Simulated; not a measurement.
# NiO2: from the listed structure to its properties, part 2 of 4

This session takes NiO2 and sets out to find the equilibrium cell, see whether it has a gap, which orbitals make up the states near it and how charge is shared and locate the band edges and the effective masses.

DFT PBE+D3(BJ), scalar-relativistic, plane waves, PAW. The steps go on from the part before.

**3. The relaxation**

Contents of input.yaml:

```yaml
crystal:
  lattice:
    - [1.4021288975, 0.8095194964, 6.9742947559]
    - [-1.4021288975, 0.8095194964, 6.9742947559]
    - [0.0, -1.6190389929, 6.9742947559]
  atoms:
    - { symbol: Ni, position: [0.0, 0.0, 0.0] }
    - { symbol: O, position: [0.621211, 0.621211, 0.621211] }
    - { symbol: O, position: [0.378789, 0.378789, 0.378789] }
basis:
  ecutwfc: 420
kpoints:
  mp_grid: { grid: [12, 12, 12] }
hamiltonian:
  xc: pbe
  dispersion: d3bj
scf:
  occupations: { method: gaussian, width: 0.02 }
output:
  forces: true
  stress: true
  eigenvalues: true
  write_density: true
  write_potential: true
  elf: true
  volumetric_format: npy
relax:
  adjacent_minimum: "off"
  f_tol: 0.005
  max_steps: 80
  cell: { stress_tol: 0.05 }
```

On the command line:

```sh
$ dft run input.yaml --threads 1 --pin off --max-ram 2560MiB --backend cpu --events-out ev --progress --plain --runs-dir out
```

Output:

```text
Warning: RAYON_NUM_THREADS=1 ignored (pool sized by the plan → 1); use --threads N
basis.fft_grid_basis auto: the FFT boxes are laid along the combinations [[1, -1, 0], [0, 1, 0], [0, -1, 1]] of the cell's own vectors, 2.804, 7.160 and 2.804 Å long. The dense box has 20×48×20 points. Along the cell's own vectors, as sized, it would have 48×48×48, 5.76 times as many. Of the 12 symmetry operations that the crystal satisfies within crystal.symmetry.tolerance (time reversal apart; of a slab, those that keep its plane) the dense box along the cell's own vectors carries 12, and the one as laid loses 8 of those. basis.fft_grid_basis: typed keeps the cell's own vectors: state it where this run's energies or levels are differenced outside the engine with another run's, or held beside a run that keeps those vectors. Those combinations have planes normal to reciprocal vector 3, as the cell's own vectors have. Each planar average written beside output.write_density, output.write_potential has a row for each plane of the box: 20. The volumetric files lie along those combinations, not along the cell's own vectors: a cube or XSF file states them, and fields.json those of NumPy files.
Engine: dft, x86_64-unknown-linux-gnu
Pseudopotentials: kind: paw
Pseudopotential: Ni, paw, valence charge 18, recommended cutoff 420 eV (normal), Ni.paw
Pseudopotential: O, paw, valence charge 6, recommended cutoff 420 eV (normal), O.paw
Functional definition: PBE
  parameter kappa = 0.804
  parameter beta = 0.06672455060314922
  exchange = pbe_x(kappa = kappa, mu = beta*pi^2/3)
  correlation = pbe_c(beta = beta)
Crystal: 3 atoms, lattice volume = 47.497 Å³
Basis set: ecut = 420 eV, 941 PW (Γ), FFT grids on a1−a2, a2, −a2+a3, exchange–correlation on 40×96×40 points (8 copies of the dense FFT grid, shifted against one another)
Bands: 19, of which v1, the nominal top of the filled ones, is band 15 counted from 1 (14 counted from 0)
Symmetry: 12 space group operations
Space group: R-3m (ITA 166), of the structure as read, at distance tolerance 3.6e-5 Å
k-points: 189 of 1728
Non-local potential: Ni, projectors of the file, l = 0: 3, l = 1: 2, l = 2: 3, l = 3: 1
Non-local potential: O, projectors of the file, l = 0: 2, l = 1: 2, l = 2: 1
PAW form: soft (Blöchl's): semilocal exchange-correlation on the pseudo side does not see the compensation charge
PAW one-centre angular grid: Ni, 590 points (default); XC on 64 Gauss nodes
PAW one-centre angular grid: O, 110 points (default); XC on 64 Gauss nodes
Initial density: superposition of atomic densities (neutral atoms: chi_scale 0, normalization atom), corrected by the library's trained network
Initial wavefunctions: pseudopotential atomic-orbital guess
Functional: x = pbe(κ = 0.804, μ = 0.2195149727645171), c = pbe(β = 0.06672455060314922)
SCF iter   1: F=—  HF=-6972.102114 eV  |F-HF|=—  |Δ(HF+E_count)|=         —  Δρ=9.54e-3  dr2=2.30e-2  ethr=1.77e-3  ⟨swp⟩=6.6  Hψ=18368  notcnv=0
preconditioner: auto → none  [insulator: Δε(μ)=1.354 eV  Ē_g=12.105 eV  σ=0.020 eV  W_gap=1.00  n_scr=4 (ndim 8)  ℏωp=25.3 eV  f_vac=0.439  D(μ)=0.00/eV (n_scr^D=0)  ε∞_Penn≈5.4]
SCF iter   2: F=—  HF=-6972.119649 eV  |F-HF|=—  |Δ(HF+E_count)|=   1.75e-2  Δρ=2.34e-2  dr2=2.02e-1  ethr=7.66e-5  ⟨swp⟩=3.1  Hψ=8507  notcnv=0
SCF iter   3: F=—  HF=-6972.100230 eV  |F-HF|=—  |Δ(HF+E_count)|=   1.94e-2  Δρ=7.48e-3  dr2=1.77e-2  ethr=7.66e-5  ⟨swp⟩=3.6  Hψ=8343  notcnv=0
SCF iter   4: F=—  HF=-6972.098433 eV  |F-HF|=—  |Δ(HF+E_count)|=   1.80e-3  Δρ=1.69e-3  dr2=6.63e-4  ethr=5.91e-5  ⟨swp⟩=2.0  Hψ=5533  notcnv=0
SCF iter   5: F=—  HF=-6972.098409 eV  |F-HF|=—  |Δ(HF+E_count)|=   2.39e-5  Δρ=1.42e-4  dr2=2.09e-6  ethr=2.21e-6  ⟨swp⟩=2.2  Hψ=5124  notcnv=0
SCF iter   6: F=—  HF=-6972.098449 eV  |F-HF|=—  |Δ(HF+E_count)|=   3.98e-5  Δρ=3.35e-5  dr2=2.78e-7  ethr=6.96e-9  ⟨swp⟩=2.9  Hψ=7953  notcnv=0
SCF iter   7: F=-6972.098449 eV  HF=-6972.098449 eV  |F-HF|=4.58e-8  |Δ(HF+E_count)|=   3.98e-8  Δρ=1.29e-5  dr2=4.92e-8  ethr=3.33e-10  ⟨swp⟩=11.7  Hψ=27645  notcnv=0
SCF 1 converged in 7 iterations: F = -6972.098449 eV  dr2 = 4.92e-8
relax step   1: F+E_penalty+E_count = -6972.09844891 eV  Δ(F+E_penalty+E_count) = +0.000e0 eV  max|allowed force component| = 3.950e-2 eV/Å  Δτ_max = 0.0000 Å  P = +0.016 GPa  Ω = 47.497 Å³  (7 SCF iters, dr2 threshold 1.00e-7 eV, accepted)
Crystal: 3 atoms, lattice volume = 47.166 Å³
Basis set: ecut = 420 eV, 929 PW (Γ), FFT grids on a1−a2, a2, −a2+a3, exchange–correlation on 40×96×40 points (8 copies of the dense FFT grid, shifted against one another)
Initial density: handed on by an earlier stage of this run
Initial wavefunctions: those handed on with the density
iter 1 solved again at ethr=5.28e-6 eV; its pass at ethr=3.10e-3 eV (dr2=1.58e-3 eV) is discarded
SCF iter   1: F=—  HF=-6972.101190 eV  |F-HF|=—  |Δ(HF+E_count)|=         —  Δρ=2.19e-3  dr2=1.62e-3  ethr=5.28e-6  ⟨swp⟩=2.0  Hψ=22684  notcnv=0
preconditioner: auto → none  [insulator: Δε(μ)=1.307 eV  Ē_g=12.145 eV  σ=0.020 eV  W_gap=1.00  n_scr=4 (ndim 8)  ℏωp=25.4 eV  f_vac=0.434  D(μ)=0.00/eV (n_scr^D=0)  ε∞_Penn≈5.4]
SCF iter   2: F=—  HF=-6972.102889 eV  |F-HF|=—  |Δ(HF+E_count)|=   1.70e-3  Δρ=7.03e-3  dr2=1.74e-2  ethr=5.28e-6  ⟨swp⟩=2.9  Hψ=8304  notcnv=0  recentre
SCF iter   3: F=—  HF=-6972.101066 eV  |F-HF|=—  |Δ(HF+E_count)|=   1.82e-3  Δρ=1.17e-3  dr2=3.27e-4  ethr=5.28e-6  ⟨swp⟩=2.9  Hψ=7716  notcnv=0
SCF iter   4: F=—  HF=-6972.101063 eV  |F-HF|=—  |Δ(HF+E_count)|=   2.47e-6  Δρ=3.76e-4  dr2=1.27e-5  ethr=1.09e-6  ⟨swp⟩=2.0  Hψ=3873  notcnv=0  defer=1
SCF iter   5: F=—  HF=-6972.101114 eV  |F-HF|=—  |Δ(HF+E_count)|=   5.07e-5  Δρ=5.60e-5  dr2=7.15e-7  ethr=4.23e-8  ⟨swp⟩=2.0  Hψ=5815  notcnv=0
SCF iter   6: F=-6972.101114 eV  HF=-6972.101114 eV  |F-HF|=3.97e-9  |Δ(HF+E_count)|=  7.97e-10  Δρ=1.39e-5  dr2=2.30e-8  ethr=1.00e-9  ⟨swp⟩=12.3  Hψ=30775  notcnv=0
SCF 2 converged in 6 iterations: F = -6972.101114 eV  dr2 = 2.30e-8
relax step   2: F+E_penalty+E_count = -6972.10111385 eV  Δ(F+E_penalty+E_count) = -2.665e-3 eV  max|allowed force component| = 1.034e-2 eV/Å  Δτ_max = 0.0059 Å  P = -0.026 GPa  Ω = 47.166 Å³  energy of the carried Pulay correction = +1.213e-3 eV  (6 SCF iters, dr2 threshold 3.00e-7 eV, accepted)
Crystal: 3 atoms, lattice volume = 45.879 Å³
Basis set: ecut = 420 eV, 905 PW (Γ), FFT grids on a1−a2, a2, −a2+a3, exchange–correlation on 40×96×40 points (8 copies of the dense FFT grid, shifted against one another)
iter 1 solved again at ethr=8.68e-5 eV; its pass at ethr=3.10e-3 eV (dr2=2.60e-2 eV) is discarded
SCF iter   1: F=—  HF=-6972.110346 eV  |F-HF|=—  |Δ(HF+E_count)|=         —  Δρ=8.45e-3  dr2=2.55e-2  ethr=8.68e-5  ⟨swp⟩=2.0  Hψ=24544  notcnv=0
preconditioner: auto → none  [insulator: Δε(μ)=1.293 eV  Ē_g=12.181 eV  σ=0.020 eV  W_gap=1.00  n_scr=4 (ndim 8)  ℏωp=25.7 eV  f_vac=0.417  D(μ)=0.00/eV (n_scr^D=0)  ε∞_Penn≈5.5]
SCF iter   2: F=—  HF=-6972.138048 eV  |F-HF|=—  |Δ(HF+E_count)|=   2.77e-2  Δρ=2.87e-2  dr2=2.82e-1  ethr=8.51e-5  ⟨swp⟩=3.9  Hψ=9211  notcnv=0  recentre
SCF iter   3: F=—  HF=-6972.108184 eV  |F-HF|=—  |Δ(HF+E_count)|=   2.99e-2  Δρ=3.98e-3  dr2=3.72e-3  ethr=8.51e-5  ⟨swp⟩=3.8  Hψ=8833  notcnv=0
SCF iter   4: F=—  HF=-6972.108208 eV  |F-HF|=—  |Δ(HF+E_count)|=   2.41e-5  Δρ=8.55e-4  dr2=8.49e-5  ethr=1.24e-5  ⟨swp⟩=2.5  Hψ=5673  notcnv=0
SCF iter   5: F=—  HF=-6972.108236 eV  |F-HF|=—  |Δ(HF+E_count)|=   2.78e-5  Δρ=1.51e-4  dr2=2.21e-6  ethr=2.83e-7  ⟨swp⟩=2.4  Hψ=6349  notcnv=0
SCF iter   6: F=-6972.108237 eV  HF=-6972.108237 eV  |F-HF|=1.40e-7  |Δ(HF+E_count)|=   1.38e-6  Δρ=3.98e-5  dr2=1.39e-7  ethr=1.00e-9  ⟨swp⟩=13.0  Hψ=37316  notcnv=0
SCF 3 converged in 6 iterations: F = -6972.108237 eV  dr2 = 1.39e-7
  Residual-converged pass: ⟨swp⟩=1.0  Hψ=4348  notcnv=0  max |occ|·‖R‖ = 7.0e-9 eV (tolerance 1.0e-8 eV)  dr2=1.39e-7  dr2_onsite=2.60e-8  max |Δocc| = 0.0e0
relax step   3: F+E_penalty+E_count = -6972.10823702 eV  Δ(F+E_penalty+E_count) = -7.123e-3 eV  max|allowed force component| = 5.094e-2 eV/Å  Δτ_max = 0.0249 Å  P = -0.023 GPa  Ω = 45.879 Å³  energy of the carried Pulay correction = +6.010e-3 eV  (6 SCF iters, dr2 threshold 3.00e-7 eV, accepted)
[... from here on, the SCF cycles and remarks between the steps are left out ...]
relax step   4: F+E_penalty+E_count = -6972.11246314 eV  Δ(F+E_penalty+E_count) = -4.226e-3 eV  max|allowed force component| = 3.793e-2 eV/Å  Δτ_max = 0.0230 Å  P = -0.369 GPa  Ω = 45.052 Å³  energy of the carried Pulay correction = +9.163e-3 eV  (6 SCF iters, dr2 threshold 1.62e-7 eV, accepted)
relax step   5: F+E_penalty+E_count = -6972.12442084 eV  Δ(F+E_penalty+E_count) = -1.196e-2 eV  max|allowed force component| = 2.562e-2 eV/Å  Δτ_max = 0.0510 Å  P = -0.053 GPa  Ω = 42.730 Å³  energy of the carried Pulay correction = +1.833e-2 eV  (8 SCF iters, dr2 threshold 3.00e-7 eV, accepted)
relax step   6: F+E_penalty+E_count = -6972.13748736 eV  Δ(F+E_penalty+E_count) = -1.307e-2 eV  max|allowed force component| = 1.406e-1 eV/Å  Δτ_max = 0.0538 Å  P = +0.556 GPa  Ω = 40.399 Å³  energy of the carried Pulay correction = +2.802e-2 eV  (8 SCF iters, dr2 threshold 4.10e-8 eV, accepted)
relax step   7: F+E_penalty+E_count = -6972.15168552 eV  Δ(F+E_penalty+E_count) = -1.420e-2 eV  max|allowed force component| = 2.827e-1 eV/Å  Δτ_max = 0.0592 Å  P = +1.454 GPa  Ω = 38.041 Å³  energy of the carried Pulay correction = +3.836e-2 eV  (7 SCF iters, dr2 threshold 3.00e-7 eV, accepted)
relax step   8: F+E_penalty+E_count = -6972.17095911 eV  Δ(F+E_penalty+E_count) = -1.927e-2 eV  max|allowed force component| = 1.523e-2 eV/Å  Δτ_max = 0.0870 Å  P = -1.414 GPa  Ω = 36.085 Å³  energy of the carried Pulay correction = +4.738e-2 eV  (7 SCF iters, dr2 threshold 3.00e-7 eV, accepted)
relax step   9: F+E_penalty+E_count = -6972.17592224 eV  Δ(F+E_penalty+E_count) = -4.963e-3 eV  max|allowed force component| = 3.621e-2 eV/Å  Δτ_max = 0.0146 Å  P = -0.841 GPa  Ω = 35.575 Å³  energy of the carried Pulay correction = +4.980e-2 eV  (6 SCF iters, dr2 threshold 3.00e-7 eV, accepted)
relax step  10: F+E_penalty+E_count = -6972.18860096 eV  Δ(F+E_penalty+E_count) = -1.268e-2 eV  max|allowed force component| = 1.549e-1 eV/Å  Δτ_max = 0.0812 Å  P = +1.059 GPa  Ω = 33.085 Å³  energy of the carried Pulay correction = +6.208e-2 eV  (7 SCF iters, dr2 threshold 3.00e-7 eV, accepted)
relax step  11: F+E_penalty+E_count = -6972.18782421 eV  Δ(F+E_penalty+E_count) = +7.768e-4 eV  max|allowed force component| = 8.915e-3 eV/Å  Δτ_max = 0.0188 Å  P = -0.060 GPa  Ω = 33.880 Å³  energy of the carried Pulay correction = +5.808e-2 eV  (7 SCF iters, dr2 threshold 3.00e-7 eV, accepted)
relax step  12: F+E_penalty+E_count = -6972.18757337 eV  Δ(F+E_penalty+E_count) = +2.508e-4 eV  max|allowed force component| = 6.072e-4 eV/Å  Δτ_max = 0.0028 Å  P = +0.006 GPa  Ω = 33.933 Å³  energy of the carried Pulay correction = +5.781e-2 eV  (6 SCF iters, dr2 threshold 1.31e-8 eV, accepted)
relax step  13: F+E_penalty+E_count = -6972.17637877 eV  Δ(F+E_penalty+E_count) = +1.119e-2 eV  max|allowed force component| = 1.180e-3 eV/Å  Δτ_max = 0.0000 Å  P = -0.541 GPa  Ω = 33.933 Å³  stress off target by 7.53e-1 GPa  SCF on the basis re-selected at this cell (its energy is not comparable with the rows above)  (8 SCF iters)
relax step  14: F+E_penalty+E_count = -6972.18269301 eV  Δ(F+E_penalty+E_count) = -6.314e-3 eV  max|allowed force component| = 8.400e-3 eV/Å  Δτ_max = 0.0328 Å  P = +0.138 GPa  Ω = 33.048 Å³  energy of the carried Pulay correction = +4.548e-3 eV  (6 SCF iters, dr2 threshold 3.00e-7 eV, accepted)
relax step  15: F+E_penalty+E_count = -6972.18225483 eV  Δ(F+E_penalty+E_count) = +4.382e-4 eV  max|allowed force component| = 7.837e-4 eV/Å  Δτ_max = 0.0030 Å  P = +0.011 GPa  Ω = 33.145 Å³  energy of the carried Pulay correction = +4.055e-3 eV  (5 SCF iters, dr2 threshold 1.19e-7 eV, accepted)
relax step  16: F+E_penalty+E_count = -6972.17891993 eV  Δ(F+E_penalty+E_count) = +3.335e-3 eV  max|allowed force component| = 8.383e-4 eV/Å  Δτ_max = 0.0000 Å  P = -0.146 GPa  Ω = 33.145 Å³  stress off target by 2.56e-1 GPa  SCF on the basis re-selected at this cell (its energy is not comparable with the rows above)  (7 SCF iters)
relax step  17: F+E_penalty+E_count = -6972.18014172 eV  Δ(F+E_penalty+E_count) = -1.222e-3 eV  max|allowed force component| = 1.486e-3 eV/Å  Δτ_max = 0.0078 Å  P = +0.007 GPa  Ω = 32.938 Å³  energy of the carried Pulay correction = +1.067e-3 eV  (5 SCF iters, dr2 threshold 1.64e-7 eV, accepted)
iter 1 solved again at ethr=1.01e-7 eV; its pass at ethr=3.10e-3 eV (dr2=3.03e-5 eV) is discarded
SCF iter   1: F=—  HF=-6972.179133 eV  |F-HF|=—  |Δ(HF+E_count)|=         —  Δρ=6.93e-5  dr2=2.28e-7  ethr=1.01e-7  ⟨swp⟩=4.2  Hψ=27879  notcnv=0
preconditioner: auto → none  [insulator: Δε(μ)=0.996 eV  Ē_g=12.609 eV  σ=0.020 eV  W_gap=1.00  n_scr=10 (ndim 8)  ℏωp=30.3 eV  f_vac=0.233  D(μ)=0.00/eV (n_scr^D=0)  ε∞_Penn≈6.8]
SCF iter   2: F=—  HF=-6972.179083 eV  |F-HF|=—  |Δ(HF+E_count)|=   4.98e-5  Δρ=3.41e-5  dr2=6.21e-8  ethr=7.59e-10  ⟨swp⟩=2.6  Hψ=6337  notcnv=0
SCF iter   3: F=—  HF=-6972.179084 eV  |F-HF|=—  |Δ(HF+E_count)|=   2.23e-7  Δρ=6.63e-5  dr2=1.10e-6  ethr=2.07e-10  ⟨swp⟩=2.0  Hψ=6428  notcnv=0  recentre
SCF iter   4: F=—  HF=-6972.179083 eV  |F-HF|=—  |Δ(HF+E_count)|=   1.11e-7  Δρ=9.41e-6  dr2=1.70e-8  ethr=2.07e-10  ⟨swp⟩=2.0  Hψ=6237  notcnv=0
SCF iter   5: F=—  HF=-6972.179083 eV  |F-HF|=—  |Δ(HF+E_count)|=   3.15e-9  Δρ=1.46e-6  dr2=4.09e-10  ethr=5.66e-11  ⟨swp⟩=1.2  Hψ=3786  notcnv=0
SCF iter   6: F=-6972.179083 eV  HF=-6972.179083 eV  |F-HF|=8.19e-12  |Δ(HF+E_count)|=  1.32e-10  Δρ=3.32e-7  dr2=1.79e-11  ethr=1.00e-12  ⟨swp⟩=5.2  Hψ=20370  notcnv=0
SCF 18 converged in 6 iterations: F = -6972.179083 eV  dr2 = 1.79e-11
relax step  18: F+E_penalty+E_count = -6972.17908343 eV  Δ(F+E_penalty+E_count) = +1.058e-3 eV  max|allowed force component| = 1.771e-3 eV/Å  Δτ_max = 0.0000 Å  P = -0.018 GPa  Ω = 32.938 Å³  stress off target by 4.52e-2 GPa  SCF on the basis re-selected at this cell (its energy is not comparable with the rows above)  (6 SCF iters)
basis re-selected at this cell: Δ(F+E_penalty+E_count) = +1.058e-3 eV, ΔP = -0.024 GPa vs the last step (what re-selecting the basis moved, of the pressure what is left beyond the Pulay correction that the steps carried, after the strain that the cell walked since its last selection, with what the two solves' SCF thresholds leave and, on support functions, any second-order correction that the steps lacked; it is no measure of the basis error at this ecutwfc). This SCF's stress stands 4.52e-2 GPa from its target on what of the cell is left free (relax.cell.stress_tol is 5.00e-2 GPa) and its largest allowed force component is 1.77e-3 eV/Å (relax.f_tol is 5.00e-3 eV/Å): within both
SCF converged after 6 iterations
Free energy (F): -6972.179083 eV
Harris-Foulkes:  -6972.179083 eV  (|F-HF|=8.19e-12)
Internal energy: -6972.179083 eV  (E = F + TS)
E sigma→0 (E₀):  -6972.179083 eV
Fermi energy:    7.068092 eV
--- Per-component energies (eV) ---
  E_band       = -524.218798
  E_kinetic    = 623.433405
  E_local      = -6373.921477  (includes V_loc(G=0)·N_el)
  E_nonlocal   = 722.122024
  E_hartree    = 2687.754914
  E_xc         = -230.986428
  E_vxc        = -295.821348  (∫ρ·V_xc dr)
  E_paw        = -1934.171617  (= ΣΔE_a)
  E_vpaw       = -575.545956  (= ΣTr[D̂ρ^β])
  E_aug_tail   = 0.004858  (compensation charges beyond the density's cutoff)
  E_ewald      = -2465.977244
  E_disp       = -0.437519  (pairwise vdW)
  E_smearing   = -0.000000  (= −TS)
  E_closure    = 0.000000  (closes the sum)
  Σ components = -6972.179083   (vs F -6972.179083, Δ=0.00e0)
--- Forces (eV/Å), atoms counted from 1 ---
  atom   1  Ni     0.00000000    -0.00000000     0.00000000
  atom   2  O      0.00000000     0.00000000    -0.00177065
  atom   3  O      0.00000000    -0.00000000     0.00177065
  max |Σ_I F_I| component: 7.89e-31 eV/Å
--- Stress (GPa, compression-positive) ---
       -0.003900       0.000000      -0.000000
        0.000000      -0.003900       0.000000
       -0.000000       0.000000      -0.045246
  P = ⅓ Tr σ = -0.0177 GPa (-0.177 kbar)
--- Band table (eV; the first three rows and the last of 189) ---
  k-point 0: bands = ["-97.6184", "-58.0519", "-58.0519", "-57.7727", "-12.9761", "-10.5803", "0.8995", "1.1412", "1.1412", "4.4705", "4.4705", "5.4628", "5.4628", "5.7700", "6.1677", "8.8306", "8.8306", "14.0588", "17.7997"]
  k-point 1: bands = ["-97.6181", "-58.0551", "-58.0526", "-57.7722", "-12.8862", "-10.5868", "1.0010", "1.1029", "1.1980", "4.1765", "4.2730", "5.3150", "5.6042", "5.8846", "6.2367", "8.6139", "8.7764", "14.3849", "18.1347"]
  k-point 2: bands = ["-97.6173", "-58.0639", "-58.0548", "-57.7710", "-12.6298", "-10.6083", "1.0270", "1.2847", "1.3537", "3.3827", "3.9195", "5.1632", "5.7757", "6.0724", "6.2639", "8.1341", "8.6622", "15.2139", "18.9626"]
  k-point 188: bands = ["-97.6184", "-58.0519", "-58.0519", "-57.7727", "-12.8986", "-10.7203", "1.1294", "1.1294", "1.4815", "4.4710", "4.4710", "4.6654", "5.5123", "5.5123", "6.4816", "8.7909", "8.7909", "16.0671", "16.1651"]
--- Relaxed structure (15 steps of the walk, 15 accepted, 3 SCFs on fresh bases) ---
  F+E_penalty+E_count = -6972.17908343 eV   max|allowed force component| = 1.771e-3 eV/Å   (the final SCF, on the basis selected at the relaxed cell)
  cell:  # Å, volume = 32.9381 Å³
    - [1.4053195902040472, 0.8113616436902545, 4.814569407220858]
    - [-1.4053195902040472, 0.8113616436902545, 4.814569407220858]
    - [1.4345933018653768e-33, -1.622723287415028, 4.814569407215041]
  atoms:
    - { symbol: Ni, position: [-1.6582068263018953e-19, -1.658206826301895e-19, -1.6582068264325867e-19] }
    - { symbol: O, position: [0.6012990289658527, 0.6012990289658527, 0.6012990289658526] }
    - { symbol: O, position: [0.39870097103414737, 0.39870097103414737, 0.3987009710341473] }
```

It took 8.5 min on 1 thread of Intel Xeon at 2.50GHz (Skylake/Cascade Lake), shared host; peak memory 0.49 GiB.

Step by step:

| step | E - E(step 1) (eV/cell) | largest force component (eV/Å) | pressure (GPa) | volume (Å³) |
| --- | --- | --- | --- | --- |
| 1 | 0.0000 | 0.0395 | 0.02 | 47.50 |
| 2 | -0.0027 | 0.0103 | -0.03 | 47.17 |
| 3 | -0.0098 | 0.0509 | -0.02 | 45.88 |
| 4 | -0.0140 | 0.0379 | -0.37 | 45.05 |
| 5 | -0.0260 | 0.0256 | -0.05 | 42.73 |
| 6 | -0.0390 | 0.1406 | 0.56 | 40.40 |
| 7 | -0.0532 | 0.2827 | 1.45 | 38.04 |
| 8 | -0.0725 | 0.0152 | -1.41 | 36.09 |
| 9 | -0.0775 | 0.0362 | -0.84 | 35.58 |
| 10 | -0.0902 | 0.1549 | 1.06 | 33.08 |
| 11 | -0.0894 | 0.0089 | -0.06 | 33.88 |
| 12 | -0.0891 | 0.0006 | 0.01 | 33.93 |
| 13 | -0.0779 | 0.0012 | -0.54 | 33.93 |
| 14 | -0.0842 | 0.0084 | 0.14 | 33.05 |
| 15 | -0.0838 | 0.0008 | 0.01 | 33.14 |
| 16 | -0.0805 | 0.0008 | -0.15 | 33.14 |
| 17 | -0.0817 | 0.0015 | 0.01 | 32.94 |
| 18 | -0.0806 | 0.0018 | -0.02 | 32.94 |

Step 1 is the start. Steps 13, 16, 18 each repeat the geometry before them on a plane-wave basis chosen anew, so the energy can jump there without any move. The walk judges its steps with a correction for the finite basis (Pulay term) that this column leaves out, so accepted steps can climb here and lower ones be refused.

Lengths and angles in the start's conventional setting:

|  | before | after | change |
| --- | --- | --- | --- |
| a (Å) | 2.804 | 2.811 | +0.2 % |
| b (Å) | 2.804 | 2.811 | +0.2 % |
| c (Å) | 20.923 | 14.444 | -31.0 % |
| volume (Å³/atom) | 15.83 | 10.98 | -30.7 % |
| shortest distance (Å) | 1.878 | 1.877 | 0.0 % |
| space group (0.01 Å) | R-3m | R-3m | same |

Forces and stress were held to the start's 12 operations: a distortion of lower symmetry was not tested.

The maps below are laid out on this run's own conventional cell (a, b, c = 2.811, 2.811, 14.444 Å).

Density in a lattice plane of the grid's cell (edges 2.81 and 14.44 Å, at 0.000 of the third edge), which holds Ni and O.

Ten even steps from ' ' (0.01 e/Å³) to '@' (60.22 e/Å³):
```
            
            
            
            
            
            
            
..          
            
            
            
..          
            
            
            
            
            
            
            
@@..      ..
```
Columns run along the first of these edges and rows up along the second, over one cell in 6 and 20 even steps from the bottom left corner. Atoms in the plane (fractional): Ni at (0.00, 0.00), O at (1.00, 0.60), O at (0.00, 0.40).

ELF in the same plane.

Values, 12 rows by 6 columns:
```
0.10 0.12 0.46 0.67 0.46 0.12
0.00 0.00 0.01 0.01 0.01 0.00
0.01 0.08 0.47 0.68 0.47 0.08
0.40 0.24 0.13 0.19 0.13 0.24
0.65 0.82 0.46 0.05 0.46 0.82
0.02 0.02 0.01 0.00 0.01 0.02
0.65 0.82 0.46 0.05 0.46 0.82
0.40 0.24 0.13 0.19 0.13 0.24
0.01 0.08 0.47 0.68 0.47 0.08
0.00 0.00 0.01 0.01 0.01 0.00
0.10 0.12 0.46 0.67 0.46 0.12
0.73 0.41 0.13 0.11 0.13 0.41
```
Columns run along the first of these edges and rows up along the second, over one cell in 6 and 12 even steps from the bottom left corner. Atoms in the plane (fractional): Ni at (0.00, 0.00), O at (1.00, 0.60), O at (0.00, 0.40).

Both are smooth fields of the valence electrons: close to the nuclei they are not physical.

Maxima of ELF outside the ion cores: 0.89 beside O, off the lines to its neighbours, 0.6 Å from O; 0.84 on the O–Ni line, 0.6 Å from O; 0.83 in the shell around O, 0.6 Å from O.

[end of part 2 of 4]
